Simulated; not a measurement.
# CH₃BOS₂: a few dozen steps of dynamics

Aim: follow CH₃BOS₂ for 30 steps at constant energy (1000 K) and see how far bonds stretch and how energy moves between motion and potential.

Computed with an electronic-structure code, Gaussian basis. Level: revPBE/6-31G* with D3(BJ) dispersion.

## Step 1: The relaxed structure

The structure was relaxed beforehand with PBE0-D4 in a triple-zeta def2 set.

8 atoms, charge 0, spin multiplicity 1.

Atoms are counted from 1 here; the program's logs count them from 0.

Bond lengths: O1–C2 1.316 Å, O1–H8 0.979 Å, C2–B3 1.550 Å, C2–H6 1.090 Å, B3–S4 1.923 Å, B3–S5 1.877 Å, B3–H7 1.187 Å, S4–S5 2.086 Å. Angles: C2–O1–H8 106.6°, O1–C2–B3 125.9°, O1–C2–H6 111.2°, B3–C2–H6 122.5°, C2–B3–S4 76.7°, C2–B3–S5 104.7°, C2–B3–H7 129.3°, S4–B3–S5 66.6°, S4–B3–H7 123.1°, S5–B3–H7 125.9°, B3–S4–S5 55.6°, B3–S5–S4 57.8°.

## Step 2: Dynamics

Contents of in.yaml:

```yaml
crystal:
  periodic: [false, false, false]
  atoms:
    - {symbol: O, position_ang: [-0.582294, -0.434974, 1.481059]}
    - {symbol: C, position_ang: [0.335647, 0.124328, 0.721108]}
    - {symbol: B, position_ang: [0.128072, 0.632997, -0.728508]}
    - {symbol: S, position_ang: [0.845969, -1.133267, -0.979517]}
    - {symbol: S, position_ang: [-1.098524, -0.569734, -1.483915]}
    - {symbol: H, position_ang: [1.252875, 0.307199, 1.280309]}
    - {symbol: H, position_ang: [0.576754, 1.595533, -1.258749]}
    - {symbol: H, position_ang: [-1.366298, -0.579281, 0.912516]}
basis:
  gaussian: {orbitals: "6-31G*"}
hamiltonian: {xc: {name: revPBE}, dispersion: d3bj}
md: {timestep: 1 fs, n_steps: 30, ensemble: nve, temperature: 1000, initial_velocities: maxwell_boltzmann, seed: 535}
```

Command:

```console
$ dft run in.yaml --threads 2 --pin off --events-out ev --progress --plain --max-ram 4352MiB
```

What it wrote:

```text
Functional definition: revPBE
  name "revPBE"
  cite "Zhang & Yang, Phys. Rev. Lett. 80, 890 (1998) doi:10.1103/PhysRevLett.80.890"
  cite "Perdew, Burke & Ernzerhof, Phys. Rev. Lett. 77, 3865 (1996) doi:10.1103/PhysRevLett.77.3865"
  parameter kappa = 1.245
  parameter beta = 0.06672455060314922
  exchange = pbe_x(kappa = kappa, mu = beta*pi^2/3)
  correlation = pbe_c(beta = beta)
995 factors; their error is unknown
mean field evaluation 1: about -25468.5568 eV, gradient 4.7e1 eV
mean field evaluation 2: about -25432.5615 eV, gradient 1.2e2 eV
mean field evaluation 4: about -25473.3487 eV, gradient 1.3e1 eV
mean field evaluation 8: about -25473.7481 eV, gradient 1.7e-1 eV
mean field evaluation 16: about -25473.6827 eV, gradient 1.1e-3 eV
mean field -25473.68267090 eV, -936.1405714734 hartree, gradient 7.3e-5 eV, S^2 0.000000; 0 other end points of the search recorded, 0 dependent functions left out
the calculation of the forces begins
reference -25473.68270501 eV, -936.1405727270 hartree; 27, 27 occupied and 62, 62 virtual orbitals, 995 factors
md step     0: t =     0.00 fs  T =  1000.0 K  F+E_penalty+E_count = -25474.25238566 eV  E_kin = 0.775560 eV  conserved = -25473.47682566 eV  (29 SCF iters)
these checks for a lower state are left out or cut short: starts, cluster_reference, orbital_swaps, neighbouring_geometries, increment
995 factors; their error is unknown
mean field -25473.67771846 eV, -936.1403894745 hartree, gradient 2.1e-5 eV, S^2 0.000000; 0 other end points of the search recorded, 0 dependent functions left out
the calculation of the forces begins
reference -25473.67775257 eV, -936.1403907280 hartree; 27, 27 occupied and 62, 62 virtual orbitals, 995 factors
md step     1: t =     1.00 fs  T =   993.8 K  F+E_penalty+E_count = -25474.24734367 eV  E_kin = 0.770728 eV  conserved = -25473.47661583 eV  (31 SCF iters, 3 dispersion substeps)
these checks for a lower state are left out or cut short: starts, cluster_reference, orbital_swaps, neighbouring_geometries, increment
995 factors; their error is unknown
mean field evaluation 32: about -25473.6391 eV, gradient 2.0e-5 eV
mean field -25473.63908952 eV, -936.1389698873 hartree, gradient 2.0e-5 eV, S^2 0.000000; 0 other end points of the search recorded, 0 dependent functions left out
the calculation of the forces begins
reference -25473.63912363 eV, -936.1389711407 hartree; 27, 27 occupied and 62, 62 virtual orbitals, 995 factors
md step     2: t =     2.00 fs  T =   945.3 K  F+E_penalty+E_count = -25474.20825780 eV  E_kin = 0.733122 eV  conserved = -25473.47513585 eV  (31 SCF iters, 3 dispersion substeps)
[... from here on, the SCF cycles and remarks between the steps are left out ...]
md step     3: t =     3.00 fs  T =   881.7 K  F+E_penalty+E_count = -25474.15748434 eV  E_kin = 0.683777 eV  conserved = -25473.47370712 eV  (30 SCF iters, 3 dispersion substeps)
md step     4: t =     4.00 fs  T =   830.8 K  F+E_penalty+E_count = -25474.11745756 eV  E_kin = 0.644310 eV  conserved = -25473.47314757 eV  (30 SCF iters, 3 dispersion substeps)
md step     5: t =     5.00 fs  T =   805.5 K  F+E_penalty+E_count = -25474.09784638 eV  E_kin = 0.624685 eV  conserved = -25473.47316187 eV  (31 SCF iters, 3 dispersion substeps)
md step     6: t =     6.00 fs  T =   806.0 K  F+E_penalty+E_count = -25474.09852469 eV  E_kin = 0.625105 eV  conserved = -25473.47341932 eV  (32 SCF iters, 3 dispersion substeps)
md step     7: t =     7.00 fs  T =   826.6 K  F+E_penalty+E_count = -25474.11488825 eV  E_kin = 0.641091 eV  conserved = -25473.47379726 eV  (31 SCF iters, 3 dispersion substeps)
md step     8: t =     8.00 fs  T =   859.9 K  F+E_penalty+E_count = -25474.14092501 eV  E_kin = 0.666942 eV  conserved = -25473.47398298 eV  (33 SCF iters, 3 dispersion substeps)
md step     9: t =     9.00 fs  T =   901.8 K  F+E_penalty+E_count = -25474.17345816 eV  E_kin = 0.699404 eV  conserved = -25473.47405432 eV  (32 SCF iters, 3 dispersion substeps)
md step    10: t =    10.00 fs  T =   947.9 K  F+E_penalty+E_count = -25474.20994814 eV  E_kin = 0.735154 eV  conserved = -25473.47479426 eV  (33 SCF iters, 3 dispersion substeps)
md step    11: t =    11.00 fs  T =   982.1 K  F+E_penalty+E_count = -25474.23790752 eV  E_kin = 0.761711 eV  conserved = -25473.47619625 eV  (31 SCF iters, 3 dispersion substeps)
md step    12: t =    12.00 fs  T =   978.5 K  F+E_penalty+E_count = -25474.23589551 eV  E_kin = 0.758860 eV  conserved = -25473.47703551 eV  (34 SCF iters, 3 dispersion substeps)
md step    13: t =    13.00 fs  T =   922.5 K  F+E_penalty+E_count = -25474.19171312 eV  E_kin = 0.715438 eV  conserved = -25473.47627475 eV  (34 SCF iters, 3 dispersion substeps)
md step    14: t =    14.00 fs  T =   829.5 K  F+E_penalty+E_count = -25474.11758393 eV  E_kin = 0.643328 eV  conserved = -25473.47425578 eV  (33 SCF iters, 3 dispersion substeps)
md step    15: t =    15.00 fs  T =   737.2 K  F+E_penalty+E_count = -25474.04435376 eV  E_kin = 0.571752 eV  conserved = -25473.47260223 eV  (33 SCF iters, 3 dispersion substeps)
md step    16: t =    16.00 fs  T =   676.6 K  F+E_penalty+E_count = -25473.99728483 eV  E_kin = 0.524736 eV  conserved = -25473.47254919 eV  (33 SCF iters, 3 dispersion substeps)
md step    17: t =    17.00 fs  T =   650.1 K  F+E_penalty+E_count = -25473.97782885 eV  E_kin = 0.504187 eV  conserved = -25473.47364172 eV  (33 SCF iters, 3 dispersion substeps)
md step    18: t =    18.00 fs  T =   638.8 K  F+E_penalty+E_count = -25473.96993959 eV  E_kin = 0.495449 eV  conserved = -25473.47449059 eV  (31 SCF iters, 3 dispersion substeps)
md step    19: t =    19.00 fs  T =   627.2 K  F+E_penalty+E_count = -25473.96071947 eV  E_kin = 0.486437 eV  conserved = -25473.47428268 eV  (35 SCF iters, 3 dispersion substeps)
md step    20: t =    20.00 fs  T =   618.4 K  F+E_penalty+E_count = -25473.95299319 eV  E_kin = 0.479574 eV  conserved = -25473.47341880 eV  (34 SCF iters, 3 dispersion substeps)
md step    21: t =    21.00 fs  T =   627.0 K  F+E_penalty+E_count = -25473.95935321 eV  E_kin = 0.486292 eV  conserved = -25473.47306119 eV  (35 SCF iters, 3 dispersion substeps)
md step    22: t =    22.00 fs  T =   658.2 K  F+E_penalty+E_count = -25473.98452999 eV  E_kin = 0.510507 eV  conserved = -25473.47402260 eV  (35 SCF iters, 3 dispersion substeps)
md step    23: t =    23.00 fs  T =   694.0 K  F+E_penalty+E_count = -25474.01389271 eV  E_kin = 0.538251 eV  conserved = -25473.47564188 eV  (35 SCF iters, 3 dispersion substeps)
md step    24: t =    24.00 fs  T =   705.7 K  F+E_penalty+E_count = -25474.02369298 eV  E_kin = 0.547318 eV  conserved = -25473.47637474 eV  (34 SCF iters, 3 dispersion substeps)
md step    25: t =    25.00 fs  T =   680.5 K  F+E_penalty+E_count = -25474.00344782 eV  E_kin = 0.527802 eV  conserved = -25473.47564630 eV  (34 SCF iters, 3 dispersion substeps)
md step    26: t =    26.00 fs  T =   632.9 K  F+E_penalty+E_count = -25473.96492398 eV  E_kin = 0.490849 eV  conserved = -25473.47407450 eV  (34 SCF iters, 3 dispersion substeps)
md step    27: t =    27.00 fs  T =   593.0 K  F+E_penalty+E_count = -25473.93275224 eV  E_kin = 0.459925 eV  conserved = -25473.47282734 eV  (35 SCF iters, 3 dispersion substeps)
md step    28: t =    28.00 fs  T =   584.0 K  F+E_penalty+E_count = -25473.92590549 eV  E_kin = 0.452896 eV  conserved = -25473.47300974 eV  (33 SCF iters, 3 dispersion substeps)
md step    29: t =    29.00 fs  T =   602.3 K  F+E_penalty+E_count = -25473.94155906 eV  E_kin = 0.467140 eV  conserved = -25473.47441950 eV  (33 SCF iters, 3 dispersion substeps)
these checks for a lower state are left out or cut short: starts, cluster_reference, orbital_swaps, neighbouring_geometries, increment
995 factors; their error is unknown
mean field -25473.40363708 eV, -936.1303171697 hartree, gradient 2.5e-5 eV, S^2 0.000000; 0 other end points of the search recorded, 0 dependent functions left out
the calculation of the forces begins
reference -25473.40367156 eV, -936.1303184367 hartree; 27, 27 occupied and 62, 62 virtual orbitals, 995 factors
995 factors; their error is unknown
mean field evaluation 256: about -25473.2389 eV, gradient 8.7e0 eV
mean field -25473.40363709 eV, -936.1303171697 hartree, gradient 2.5e-5 eV, S^2 0.000000; 2 other end points of the search recorded, 0 dependent functions left out
the calculation of the forces begins
reference -25473.40367156 eV, -936.1303184367 hartree; 27, 27 occupied and 62, 62 virtual orbitals, 995 factors
md step    30: t =    30.00 fs  T =   623.7 K  F+E_penalty+E_count = -25473.95901223 eV  E_kin = 0.483704 eV  conserved = -25473.47530790 eV  (48 SCF iters, 3 dispersion substeps)
Total energy: -25473.95904671 eV, -936.1507280969 hartree
Atom 0 at    -0.617485    -0.365524     1.663084 Å, force    -1.220601    -0.337724    -0.448496 eV/Å
Atom 1 at     0.147087     0.430770     0.977443 Å, force     0.975139    -0.634626     0.466821 eV/Å
Atom 2 at     0.213554     0.494837    -0.607728 Å, force    -0.083111    -0.457166    -0.165369 eV/Å
Atom 3 at     0.961039    -1.269752    -1.203664 Å, force    -1.394800     1.140509     0.334699 eV/Å
Atom 4 at    -1.145592    -0.543475    -1.508851 Å, force     1.255440    -0.318277     0.746552 eV/Å
Atom 5 at     0.793300     0.829417     1.775295 Å, force     0.602794     0.812008    -0.711009 eV/Å
Atom 6 at     0.620897     1.478812    -1.123235 Å, force     0.226541     0.350523    -0.141410 eV/Å
Atom 7 at    -1.225042    -0.751067     0.965460 Å, force    -0.361401    -0.555247    -0.081788 eV/Å
Dipole moment:    -0.086542     0.209576     0.702746 e Å
```

Run time: 35 s. Hardware: 2 threads of Intel Xeon Platinum 8488C, shared host.

## Step 3: Frames and traces

One row in 2; energies are counted from the first frame:

| time (fs) | T (K) | potential (meV) | conserved (meV) | S4–S5 (Å) |
| --- | --- | --- | --- | --- |
| 0.0 | 1000 | 0.0 | 0.00 | 2.086 |
| 2.0 | 945 | 44.1 | 1.69 | 2.104 |
| 4.0 | 831 | 134.9 | 3.68 | 2.124 |
| 6.0 | 806 | 153.9 | 3.41 | 2.144 |
| 8.0 | 860 | 111.5 | 2.84 | 2.165 |
| 10.0 | 948 | 42.4 | 2.03 | 2.186 |
| 12.0 | 978 | 16.5 | -0.21 | 2.205 |
| 14.0 | 830 | 134.8 | 2.57 | 2.222 |
| 16.0 | 677 | 255.1 | 4.28 | 2.237 |
| 18.0 | 639 | 282.4 | 2.33 | 2.249 |
| 20.0 | 618 | 299.4 | 3.41 | 2.258 |
| 22.0 | 658 | 267.9 | 2.80 | 2.264 |
| 24.0 | 706 | 228.7 | 0.45 | 2.266 |
| 26.0 | 633 | 287.5 | 2.75 | 2.264 |
| 28.0 | 584 | 326.5 | 3.82 | 2.258 |
| 30.0 | 624 | 293.4 | 1.52 | 2.249 |

Positions (Å) and forces (eV/Å) at 30.0 fs:

```xyz
8

O    -0.617   -0.366    1.663   -1.221   -0.338   -0.448
C     0.147    0.431    0.977    0.975   -0.635    0.467
B     0.214    0.495   -0.608   -0.083   -0.457   -0.165
S     0.961   -1.270   -1.204   -1.395    1.141    0.335
S    -1.146   -0.543   -1.509    1.255   -0.318    0.747
H     0.793    0.829    1.775    0.603    0.812   -0.711
H     0.621    1.479   -1.123    0.227    0.351   -0.141
H    -1.225   -0.751    0.965   -0.361   -0.555   -0.082
```

## Step 4: What came out

| quantity | value |
| --- | --- |
| length | 30 steps of 1.0 fs |
| temperature, first and last frame | 1000, 624 K |
| temperature, second half | mean 647 K, from 584 to 737 K |
| swing of the potential | 326 meV |
| largest change of the conserved energy | 4.28 meV |
| range of S4–S5 | 2.086 to 2.266 Å |

In words: The temperature starts at 1000 K and ranges from 584 to 1000 K; in so small a system it swings widely. The conserved energy moves by 4.28 meV, 1.3 % of the potential's swing, so the step is short enough for this stretch. S4–S5 swings most, by 0.18 Å; no bond breaks. A run of 30 fs gives no averages.
